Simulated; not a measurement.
# ZrO2(110) (Fm-3m bulk, slab 7 Å thick) with one adsorbed Cu per surface cell: simulated STM, part 2 of 3

The task: relax ZrO2(110) (Fm-3m bulk, slab 7 Å thick) with one adsorbed Cu per surface cell and compute the vacuum tail of its states by energy, as an STM tip samples it, and see how charge moves on adsorption.

DFT PBE+D3(BJ), scalar-relativistic, plane waves, PAW.

## 3. Densities by energy window

The COD entry's cell or inner coordinates are ideal or old and differ from later refinements, so a difference from it is no clean test against experiment.

The windows are in eV from the zero of bias; a denser mesh resolves them.

input.yaml reads:

```yaml
crystal:
  lattice:
    - [3.58503138, 0.0, 0.0]
    - [0.0, 5.07, 0.0]
    - [0.0, 0.0, 26.3300628805]
  atoms:
    - { symbol: Zr, position: [0.5, 0.5, 0.3228249032] }
    - { symbol: O, position: [0.0, 0.75, 0.3228249032] }
    - { symbol: O, position: [0.0, 0.25, 0.3228249032] }
    - { symbol: Zr, position: [0.0, 0.0, 0.3909035754] }
    - { symbol: O, position: [0.5, 0.25, 0.3909035754] }
    - { symbol: O, position: [0.5, 0.75, 0.3909035754] }
    - { symbol: Zr, position: [0.5, 0.5056064442, 0.4580260195] }
    - { symbol: O, position: [0.0, 0.7923782096, 0.4610685935] }
    - { symbol: O, position: [0.0, 0.292010808, 0.4595704937] }
    - { symbol: Zr, position: [0.0, -0.013854524, 0.5345778563] }
    - { symbol: O, position: [0.5, 0.2097519274, 0.5288334662] }
    - { symbol: O, position: [0.5, 0.7104079537, 0.5295349525] }
    - { symbol: Zr, position: [0.5, 0.4740969675, 0.5915702775] }
    - { symbol: O, position: [0.0, 0.7472397638, 0.5989879242] }
    - { symbol: O, position: [0.0, 0.2579486819, 0.5983023072] }
    - { symbol: Cu, position: [0.0, 0.7339548551, 0.6731630074] }
basis:
  ecutwfc: 420.0
  fft_grid_basis: typed
kpoints:
  mp_grid: { grid: [16, 12, 1] }
hamiltonian:
  xc: pbe
  dispersion: d3bj
  pseudopotentials: { kind: paw }
scf:
  occupations: { method: gaussian, width: 0.05 }
output:
  forces: true
  eigenvalues: true
  band_densities:
    - { e_range: [-2.0, -1.0] }
    - { e_range: [-1.0, -0.5] }
    - { e_range: [-0.5, -0.25] }
    - { e_range: [-0.25, 0.0] }
    - { e_range: [0.0, 0.25] }
    - { e_range: [0.25, 0.5] }
    - { e_range: [0.5, 1.0] }
    - { e_range: [1.0, 1.5] }
  band_residual_tolerance: 1.0e-05
  write_potential: true
  elf: true
  write_density: true
  volumetric_format: npy
efield:
  axis: 3
  dipole_correction: true
  ramp_width: 0.04
checkpoint:
  read: start.run
  write: ck
  compress: false
  write_wavefunctions: false
  write_every: 100000
```

The run is started by

```console
$ dft run input.yaml --threads 4 --pin off --max-ram 8847MiB --backend cpu --events-out ev --progress --plain --runs-dir out
```

The log of the run:

```text
Warning: checkpoint.read: spin treatment differs: saved collinear, current unpolarized; the saved charge density seeds this run and the saved magnetisation is not carried: this deck is unpolarised; the saved density holds an absolute magnetisation of 1.7e-4 μB; saved orbitals and DFT+U occupations are not carried; the saved PAW projector densities are carried summed over spin
Warning: RAYON_NUM_THREADS=4 ignored (pool sized by the plan → 4); use --threads N
Engine: dft, aarch64-unknown-linux-gnu
Pseudopotentials: kind: paw
Pseudopotential: Zr, paw, valence charge 12, recommended cutoff 420 eV (normal), Zr.paw
Pseudopotential: O, paw, valence charge 6, recommended cutoff 420 eV (normal), O.paw
Pseudopotential: Cu, paw, valence charge 19, recommended cutoff 420 eV (normal), Cu.paw
Functional definition: PBE
  parameter kappa = 0.804
  parameter beta = 0.06672455060314922
  exchange = pbe_x(kappa = kappa, mu = beta*pi^2/3)
  correlation = pbe_c(beta = beta)
Crystal: 16 atoms, lattice volume = 478.578 Å³
Basis set: ecut = 420 eV, 9305 PW (Γ), exchange–correlation on 48×72×360 points (8 copies of the dense FFT grid, shifted against one another)
Bands: 86, of which v1, the nominal top of the filled ones, is band 70 counted from 1 (69 counted from 0)
Symmetry: 2 space group operations
Space group: Pm (ITA 6), of the structure as read, at distance tolerance 7.8e-5 Å
k-points: 63 of 192 (time reversal used)
Non-local potential: Zr, projectors of the file, l = 0: 3, l = 1: 2, l = 2: 2, l = 3: 2
Non-local potential: O, projectors of the file, l = 0: 2, l = 1: 2, l = 2: 1
Non-local potential: Cu, projectors of the file, l = 0: 3, l = 1: 2, l = 2: 3, l = 3: 1
PAW form: soft (Blöchl's): semilocal exchange-correlation on the pseudo side does not see the compensation charge
PAW one-centre angular grid: Zr, 590 points (default); XC on 64 Gauss nodes
PAW one-centre angular grid: O, 110 points (default); XC on 64 Gauss nodes
PAW one-centre angular grid: Cu, 590 points (default); XC on 64 Gauss nodes
Initial density: read from a saved state, or passed on in memory by an earlier SCF of this step, an earlier step, the calling program or the single point that the run made first
Initial wavefunctions: pseudopotential atomic-orbital guess
Functional: x = pbe(κ = 0.804, μ = 0.2195149727645171), c = pbe(β = 0.06672455060314922)
iter 1 solved again at ethr=4.90e-7 eV; its pass at ethr=3.10e-3 eV (dr2=6.82e-4 eV) is discarded
SCF iter   1: F=—  HF=-33241.835435 eV  |F-HF|=—  |Δ(HF+E_count)|=         —  Δρ=7.33e-5  dr2=2.68e-5  ethr=4.90e-7  p=-0.264 e·Å  D=-9.99e-2 V/Å  ΔV_dip=2.63 eV  dr2_dipole=9.22e-7  V_vac-E_F(+/−)=4.62/1.99 eV  ⟨swp⟩=4.1  Hψ=39654  notcnv=0
efield: sawtooth ramp at fractional position 0.9800 (handed on by an earlier solve), width 0.0400; the density the first Hamiltonian is built on has a dipole p = -0.264 e·Å; the dipole correction subtracts the counter field D = -9.99e-2 V/Å, which shifts the + side's vacuum level by +2.63 eV against the − side's; the planar-averaged density in the ramp window peaks in size at 8.6e-6 e/Å³
preconditioner: auto → LDOS  [metal: Δε(μ)=0.021 eV  Ē_g=9.739 eV  σ=0.050 eV  W_gap=0.23  n_scr=90 (ndim 8)  ℏωp=16.2 eV  f_vac=0.563  D(μ)=2.06/eV (n_scr^D=6)  β→1.0]
SCF iter   2: F=—  HF=-33241.835611 eV  |F-HF|=—  |Δ(HF+E_count)|=   1.77e-4  Δρ=1.00e-4  dr2=2.73e-5  ethr=1.93e-8  p=-0.264 e·Å  D=-9.99e-2 V/Å  ΔV_dip=2.63 eV  dr2_dipole=1.76e-7  V_vac-E_F(+/−)=4.62/1.99 eV  ⟨swp⟩=2.3  Hψ=9843  notcnv=0
SCF iter   3: F=—  HF=-33241.835615 eV  |F-HF|=—  |Δ(HF+E_count)|=   3.54e-6  Δρ=9.16e-5  dr2=2.70e-5  ethr=1.93e-8  p=-0.265 e·Å  D=-1.00e-1 V/Å  ΔV_dip=2.63 eV  dr2_dipole=1.55e-7  V_vac-E_F(+/−)=4.62/1.99 eV  ⟨swp⟩=3.0  Hψ=10135  notcnv=0
SCF iter   4: F=—  HF=-33241.835611 eV  |F-HF|=—  |Δ(HF+E_count)|=   3.89e-6  Δρ=4.17e-5  dr2=5.91e-6  ethr=1.93e-8  p=-0.264 e·Å  D=-1.00e-1 V/Å  ΔV_dip=2.63 eV  dr2_dipole=1.16e-7  V_vac-E_F(+/−)=4.62/1.99 eV  ⟨swp⟩=2.0  Hψ=5786  notcnv=0
SCF iter   5: F=—  HF=-33241.835610 eV  |F-HF|=—  |Δ(HF+E_count)|=   7.61e-7  Δρ=9.88e-6  dr2=6.97e-7  ethr=4.25e-9  p=-0.265 e·Å  D=-1.00e-1 V/Å  ΔV_dip=2.63 eV  dr2_dipole=1.14e-8  V_vac-E_F(+/−)=4.62/1.98 eV  ⟨swp⟩=2.0  Hψ=9593  notcnv=0
SCF iter   6: F=-33241.835610 eV  HF=-33241.835610 eV  |F-HF|=2.22e-7  |Δ(HF+E_count)|=   1.16e-7  Δρ=2.85e-6  dr2=5.86e-8  ethr=7.19e-11  p=-0.265 e·Å  D=-1.00e-1 V/Å  ΔV_dip=2.63 eV  dr2_dipole=2.14e-8  V_vac-E_F(+/−)=4.62/1.99 eV  ⟨swp⟩=23.4  Hψ=50533  notcnv=0
SCF 1 converged in 6 iterations: F = -33241.835610 eV  dr2 = 5.86e-8
WARN: The output density's exchange-correlation potential varies sharply where the density is thin. Do not read a vacuum level from v_tot or v_xc, or from such a field of the output density. On a cell that repeats whose density bears no net charge and no dipole along the vacuum's axis use v_es (v_loc + v_h of the components); under efield.dipole_correction with no amplitude use v_es + v_field, which holds any external_charges[].barrier, or the levels of the report's work_function block, which leave it out; under a non-zero efield.amplitude the vacuum is tilted and has no level; on a cell that repeats and bears such a dipole with no correction it is tilted too, and efield.dipole_correction with no amplitude gives each side of its ramp a level where efield: is served; in a cell that repeats whose density bears a net charge (total_charge, or a fill off its count) it is curved and has none; of a slab under crystal.periodic whose density bears no net charge use v_es, which has a level on each side, short of where the two are joined; of another it falls or rises all the way out and has none; of a slab beside external_charges read slab_vacuum_level instead, which it has where they leave it neutral. The grid or the basis barely resolves most such structure, and the values can differ between equally converged runs; as a rule a tighter scf.convergence.dr2_threshold does not remove it. Where the density itself ripples (under the LDA too) a higher basis.ecutwfc lessens it. The files hold the spikes' plane waves up to the density's cutoff. Files: v_tot_of_output_density and the like, and their columns of v_z.tsv (output.write_potential); v_xc_of_output_density and the like, and their columns of v_comp_z.tsv (output.write_potential_components). Measured: with its Gaussian average of σ = 0.25 Å subtracted twice, the exchange-correlation potential is over 0.1 eV at 197 of the grid points where the equally averaged density (valence and model cores) is under 1e-3 e/Å³, and 0.252 eV at the most among them, at an averaged density of 5.4e-8 e/Å³. The input density's (outcome.potential() and, of a run that writes arrays, v_tot and v_xc) is over 0.1 eV, so measured, at 1247 points of its own thin density, 0.534 eV at the most. See output.write_potential in the manual, Limitations
SCF converged after 6 iterations
Free energy (F): -33241.835610 eV
Harris-Foulkes:  -33241.835610 eV  (|F-HF|=2.22e-7)
Internal energy: -33241.833023 eV  (E = F + TS)
E sigma→0 (E₀):  -33241.834317 eV
Entropy (-TS):   -0.002588 eV (-0.162 meV/atom)
Fermi energy:    3.278647 eV
Dipole field:    D = -0.100157 V/Å  (p = -0.264895 e·Å, saw-weighted, corrected)
Work function:   Φ+ = 4.6212 eV   Φ− = 1.9840 eV
Levels:          The Fermi level and band energies are counted from a zero that moves with the ramp; work functions are not
--- Per-component energies (eV) ---
  E_band       = -2234.706072
  E_kinetic    = 3727.194205
  E_local      = -161826.148068  (includes V_loc(G=0)·N_el)
  E_nonlocal   = 1261.384790
  E_hartree    = 78923.888690
  E_xc         = -1641.079782
  E_vxc        = -2018.340752  (∫ρ·V_xc dr)
  E_paw        = -18018.289313  (= ΣΔE_a)
  E_vpaw       = -1222.649716  (= ΣTr[D̂ρ^β])
  E_aug_tail   = 0.025109  (compensation charges beyond the density's cutoff)
  E_efield     = 0.013266  (sawtooth field / dipole correction)
  E_vefield    = -3.962268  (∫n·V_field dr)
  E_ewald      = 64334.489965
  E_disp       = -3.311885  (pairwise vdW)
  E_smearing   = -0.002588  (= −TS)
  E_closure    = -0.000000  (closes the sum)
  Σ components = -33241.835610   (vs F -33241.835610, Δ=0.00e0)
--- Forces (eV/Å), atoms counted from 1 ---
  atom   1  Zr     0.00000000    -0.21408966     3.87651732
  atom   2  O      0.00000000    -0.80736571    -0.94669123
  atom   3  O      0.00000000     1.10335461    -1.25834924
  atom   4  Zr     0.00000000     0.49585197    -0.99857559
  atom   5  O      0.00000000     0.17113773    -0.40680421
  atom   6  O      0.00000000    -0.75439092    -0.26370451
  atom   7  Zr     0.00000000     0.00910422     0.01352844
  atom   8  O      0.00000000    -0.00517140    -0.01227876
  atom   9  O      0.00000000     0.00542998    -0.00286954
  atom  10  Zr     0.00000000    -0.01016849    -0.00843049
  atom  11  O      0.00000000    -0.00512385    -0.00562793
  atom  12  O      0.00000000     0.00172019     0.00921340
  atom  13  Zr     0.00000000     0.00513934     0.00024089
  atom  14  O      0.00000000     0.01009402     0.00674530
  atom  15  O      0.00000000    -0.00701896    -0.00017887
  atom  16  Cu     0.00000000     0.00148981    -0.00267159
  max |Σ_I F_I| component: 6.34e-5 eV/Å
--- Band table (eV; the first three rows and the last of 63) ---
  k-point 0: bands = ["-108.3290", "-65.7832", "-65.7651", "-65.6725", "-47.6927", "-47.0681", "-47.0145", "-46.9724", "-46.9668", "-25.9570", "-25.8111", "-25.6120", "-25.4199", "-25.4106", "-25.3367", "-25.1710", "-25.1411", "-25.0456", "-25.0109", "-24.9899", "-24.9856", "-24.9124", "-24.8983", "-24.8755", "-17.0491", "-16.5380", "-15.8919", "-15.8085", "-15.6361", "-15.4193", "-15.3827", "-14.9658", "-14.8036", "-14.2879", "-4.7609", "-4.2726", "-4.0789", "-4.0195", "-3.8428", "-3.6381", "-3.5706", "-3.2850", "-2.8934", "-2.5141", "-2.4339", "-2.2855", "-2.1509", "-2.0647", "-1.9529", "-1.5890", "-1.2973", "-1.2127", "-0.9909", "-0.9487", "-0.6626", "-0.5528", "-0.2020", "0.0157", "0.0817", "0.0825", "0.3341", "0.7878", "0.8195", "0.9405", "1.4946", "1.5741", "1.6935", "1.7040", "1.7308", "2.9205", "3.4438", "4.2487", "4.4378", "4.6305", "4.6782", "4.8822", "4.9985", "5.1461", "5.3313", "5.6425", "5.7516", "5.7988", "6.1466", "6.1475", "6.7147", "6.8134"]
  k-point 1: bands = ["-108.3290", "-65.7832", "-65.7651", "-65.6725", "-47.6927", "-47.0675", "-47.0140", "-46.9728", "-46.9674", "-25.9599", "-25.8075", "-25.6112", "-25.4194", "-25.4103", "-25.3457", "-25.1634", "-25.1419", "-25.0430", "-25.0173", "-24.9889", "-24.9770", "-24.9158", "-24.8996", "-24.8781", "-17.0224", "-16.5342", "-15.8944", "-15.8108", "-15.6377", "-15.4293", "-15.3831", "-14.9663", "-14.8179", "-14.3064", "-4.7023", "-4.2321", "-4.0632", "-3.9630", "-3.8439", "-3.6373", "-3.5228", "-3.2458", "-2.8810", "-2.5296", "-2.4880", "-2.2927", "-2.2349", "-2.0881", "-2.0290", "-1.4655", "-1.2916", "-1.1650", "-0.9723", "-0.8909", "-0.6262", "-0.5587", "-0.2085", "-0.0357", "0.0247", "0.0963", "0.2818", "0.6916", "0.7418", "0.9378", "1.4952", "1.5719", "1.5920", "1.6945", "1.7212", "2.9309", "3.4655", "4.2564", "4.4643", "4.6342", "4.6786", "4.9035", "5.0213", "5.1571", "5.3064", "5.6492", "5.7614", "5.7913", "6.1071", "6.1531", "6.7565", "6.8169"]
  k-point 2: bands = ["-108.3290", "-65.7832", "-65.7651", "-65.6725", "-47.6926", "-47.0660", "-47.0127", "-46.9738", "-46.9693", "-25.9672", "-25.7986", "-25.6082", "-25.4183", "-25.4094", "-25.3656", "-25.1669", "-25.1252", "-25.0356", "-25.0218", "-24.9859", "-24.9714", "-24.9196", "-24.9035", "-24.8857", "-16.9445", "-16.5239", "-15.9063", "-15.8168", "-15.6346", "-15.4834", "-15.3607", "-14.9752", "-14.8533", "-14.3569", "-4.5313", "-4.1158", "-4.0157", "-3.8272", "-3.8044", "-3.6323", "-3.4060", "-3.1364", "-2.8443", "-2.6198", "-2.5694", "-2.4414", "-2.3028", "-2.2901", "-1.9299", "-1.2897", "-1.2789", "-1.0337", "-1.0124", "-0.6897", "-0.5855", "-0.5251", "-0.3412", "-0.2433", "-0.0221", "0.1368", "0.2025", "0.4142", "0.5336", "0.9377", "1.2868", "1.4968", "1.5677", "1.6971", "1.7067", "2.9624", "3.5222", "4.2760", "4.5322", "4.6503", "4.6757", "4.9546", "5.0775", "5.1952", "5.2400", "5.6575", "5.6824", "5.9026", "5.9923", "6.1565", "6.6980", "6.9321"]
  k-point 62: bands = ["-108.3290", "-65.7831", "-65.7657", "-65.6725", "-47.6771", "-47.0417", "-46.9875", "-46.9646", "-46.9594", "-25.9351", "-25.8052", "-25.7402", "-25.6158", "-25.5381", "-25.4135", "-25.4022", "-25.3832", "-25.1400", "-25.1085", "-25.0586", "-25.0057", "-25.0021", "-24.9984", "-24.9503", "-16.3606", "-15.9804", "-15.8685", "-15.6523", "-15.5402", "-15.4349", "-15.0654", "-15.0190", "-14.8313", "-14.4527", "-3.7402", "-3.7316", "-3.5286", "-3.4350", "-3.3949", "-3.2286", "-3.1454", "-3.0377", "-2.6809", "-2.6660", "-2.1514", "-2.0181", "-1.9460", "-1.6562", "-1.6044", "-1.5443", "-1.2026", "-1.0982", "-1.0137", "-0.8107", "-0.7134", "-0.6630", "-0.5797", "-0.4471", "-0.3152", "-0.2489", "-0.1029", "0.0583", "0.1632", "0.4914", "1.2757", "1.5799", "1.5873", "1.6907", "1.9486", "4.3489", "4.5727", "4.6961", "4.7662", "4.7833", "4.9156", "5.1956", "5.2500", "5.3700", "5.3803", "5.6584", "5.6749", "5.7453", "5.8231", "6.3839", "7.0503", "7.1082"]
--- Band densities, each state counted as filled ---
  window                                       electrons  max residual (eV)  cut levels
  e_range: [-2, -1]                             9.760417             3.5e-9           0
  e_range: [-1, -0.5]                           0.000000                  -           0
  e_range: [-0.5, -0.25]                        0.322917             2.5e-9           0
  e_range: [-0.25, 0]                           0.677083             3.4e-9           0
  e_range: [0, 0.25]                            0.489583             3.2e-6           0
  e_range: [0.25, 0.5]                          0.760417             3.4e-6           0
  e_range: [0.5, 1]                             1.364583             3.5e-6           0
  e_range: [1, 1.5]                             4.770833             3.4e-6           0
```

Wall time 2.2 min (4 threads of Arm Neoverse V1, shared host); peak memory 2.3 GiB.

Read from this run: work function 4.62 eV (top face), 1.98 eV (bottom face); dipole along +c -0.265 e·Å per cell.

band_densities.tsv:

```
# window	n_electrons	max_residual_ev	n_cut_levels
# fermi_ev = 3.278647
# range_zeros_ev = 3.278647
# range_zeros_ev: from where a range's energies are measured, in spin up and in spin down where the run solves two channels
e_range_-2_-1	9.760417	3.510e-9	0
e_range_-1_-0.5	0.000000	-	0
e_range_-0.5_-0.25	0.322917	2.497e-9	0
e_range_-0.25_0	0.677083	3.442e-9	0
e_range_0_0.25	0.489583	3.186e-6	0
e_range_0.25_0.5	0.760417	3.446e-6	0
e_range_0.5_1	1.364583	3.456e-6	0
e_range_1_1.5	4.770833	3.408e-6	0
```

## 4. Simulated images

The STM signal is simulated in the Tersoff–Hamann approximation, with heights counted from the topmost nucleus.

Images at several biases, each described by its contrast.

```json
{"bias": "−2.00 V", "height (Å)": "3.5", "bright/dark": "4.2", "brightest over": "adsorbed Cu atom"}
{"bias": "−0.50 V", "height (Å)": "3.5", "bright/dark": "4.5", "brightest over": "adsorbed Cu atom"}
{"bias": "−0.25 V", "height (Å)": "3.5", "bright/dark": "5.9", "brightest over": "adsorbed Cu atom"}
{"bias": "+0.25 V", "height (Å)": "3.5", "bright/dark": "6", "brightest over": "adsorbed Cu atom"}
{"bias": "+0.50 V", "height (Å)": "3.5", "bright/dark": "6.1", "brightest over": "adsorbed Cu atom"}
{"bias": "+1.00 V", "height (Å)": "3.5", "bright/dark": "6", "brightest over": "adsorbed Cu atom"}
```

The slab has states at the Fermi level, though not all of them need reach the top face. Its work function (top face) is 4.62 eV.

Constant-current image at a set point of 8.7 × 10⁻⁶ e/Å³, bias −0.25 V (filled states), over one surface cell. Columns run along a, rows up along b; exposed atoms at Cu (0.00, 0.73), O (0.00, 0.26), Zr (0.50, 0.47), Zr (0.00, 0.99), O (0.50, 0.71), O (0.50, 0.21).

Values in pm, 9 rows by 9 columns:
```
39.52 38.97 37.54 35.83 34.66 34.66 35.83 37.54 38.97
52.97 52.45 51.08 49.45 48.35 48.35 49.45 51.08 52.45
58.38 57.87 56.54 54.95 53.88 53.88 54.95 56.54 57.87
55.68 55.18 53.86 52.30 51.23 51.23 52.30 53.86 55.18
44.96 44.45 43.12 41.54 40.46 40.46 41.54 43.12 44.45
27.06 26.53 25.18 23.57 22.48 22.48 23.57 25.18 26.53
 8.30  7.77  6.38  4.75  3.63  3.63  4.75  6.38  7.77
 7.98  7.42  5.95  4.20  3.02  3.02  4.20  5.95  7.42
26.74 26.17 24.69 22.93 21.73 21.73 22.93 24.69 26.17
```

The brightest spots lie over the adsorbed Cu atom; the darkest points are over the O atoms about 1.8 Å below the slab's top atoms. The corrugation is 58 pm at a mean tip height of 4.5 Å.

Constant-current image at a set point of 1.0 × 10⁻⁵ e/Å³, bias +0.25 V (empty states), over one surface cell. Columns run along a, rows up along b; exposed atoms at Cu (0.00, 0.73), O (0.00, 0.26), Zr (0.50, 0.47), Zr (0.00, 0.99), O (0.50, 0.71), O (0.50, 0.21).

Values in pm, 9 rows by 9 columns:
```
48.25 47.11 44.07 40.24 37.48 37.48 40.24 44.07 47.11
62.35 61.24 58.25 54.47 51.75 51.75 54.47 58.25 61.24
67.84 66.75 63.79 60.08 57.38 57.38 60.08 63.79 66.75
64.74 63.65 60.71 57.01 54.34 54.34 57.01 60.71 63.65
53.13 52.03 49.09 45.41 42.78 42.78 45.41 49.09 52.03
33.79 32.70 29.78 26.16 23.59 23.59 26.16 29.78 32.70
13.48 12.39  9.57  6.09  3.67  3.67  6.09  9.57 12.39
13.83 12.72  9.78  6.16  3.61  3.61  6.16  9.78 12.72
34.60 33.45 30.38 26.55 23.83 23.83 26.55 30.38 33.45
```

The brightest spots lie over the adsorbed Cu atom; the darkest points are over the O atoms about 1.8 Å below the slab's top atoms. The corrugation is 68 pm at a mean tip height of 4.0 Å.

## 5. More from the same densities

Decay of the current with height.

Near 4 Å the plane average falls as exp(−2.25 z/Å), a factor of 9.5 per ångström, which gives an apparent barrier of 4.8 eV (0.952 eV Å² times the slope squared). The vacuum level lies 4.62 eV above zero bias. The two are close, as expected where zone-centre states near the Fermi level carry the current.

Shares of each window's states by atomic plane (%), top plane first:

```csv
window (eV),states,1 Cu,2 ZrO2,3 ZrO2,4 ZrO2,5 ZrO2,6 ZrO2
-2 to -1,9.76,87,5,1,0,0,6
-0.5 to -0.25,0.32,80,13,6,1,0,0
-0.25 to +0,0.68,78,14,7,1,0,0
+0 to +0.25,0.49,58,12,6,1,2,21
+0.25 to +0.5,0.76,24,6,3,2,6,59
+0.5 to +1,1.36,17,6,3,4,8,62
+1 to +1.5,4.77,7,12,7,6,13,54
```

(Part 2 of 3 ends here.)
